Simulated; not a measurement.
CsMgBiO3: the effect of target pressure

The system is CsMgBiO3.

```
Bi Cs Mg O
1.0
     3.23052    1.86514    3.79701
    -3.23052    1.86514    3.79701
     0.00000   -3.73028    3.79701
Bi Cs Mg O
1 1 1 3
Direct
  0.56530 0.56530 0.56530
  0.91728 0.91728 0.91728
  0.30219 0.30219 0.30219
  0.98224 0.49139 0.49139
  0.49139 0.49139 0.98224
  0.49139 0.98224 0.49139
```

The cell comes from a database or a generator and needn't be the stable form of this composition.

Alike in all runs:

- Program: an electronic-structure code
- Task: relaxation of cell and atoms
- Functional: r2SCAN
- Potentials or basis: built-in PAW
- Cutoff: 500 eV (not typed: the program's choice for these potentials)
- k mesh: 6 × 6 × 6
- Occupations: fermi-dirac, width 0.05 eV
- Spin: no spin polarisation

Each run relaxes the cell or the atoms first.

```csv
target pressure,relaxed volume (Å³/atom),gap on the mesh (eV)
0 GPa,?,?
2 GPa,21.50,3.09
5 GPa,19.55,2.49
10 GPa,17.58,1.57
20 GPa,15.60,0.68
30 GPa,14.47,none
```

**Question.** What does the run with target pressure 0 GPa give?

**Answer.** Relaxed volume 23.41 Å³/atom; gap on the mesh 3.38 eV.

Worked out: In Murnaghan's law V^(-B') rises as a straight line in P. The other rows fit best with B' = 4.7, V0 = 23.87 Å³/atom and B0 = 15 GPa, which gives 23.87 Å³/atom at 0 GPa, against the run's 23.41.

Caveats: the plane-wave basis is chosen anew once the cell has moved, so the energies of steps on either side of that aren't comparable; the PAW data sets come from PBE, with cores solved anew for the run's functional, which leaves a small shift of forces and pressure; spin-orbit coupling is left out, which as a rule narrows the gap of such compounds by several tenths of an eV (some runs); the volume moved by over 15 % (some runs); spin-orbit coupling is left out, which moves the levels of the heavy elements (some runs).

A k mesh can miss the band edges.

A gap of «none» marks a metal or a gap under the smearing width.

Run times: 6 timed runs behind this (r2SCAN cell relaxation; inputs of 6 atoms) took 1.9 to 3.2 min of wall time each (median 2.3 min), on 2 threads of Arm Neoverse V2. Launch command: `dft run input.yaml --threads 2 --pin off --max-ram 5632MiB --backend cpu --events-out ev --progress --plain --runs-dir out`. The hosts were shared with other jobs. The program was a development build.
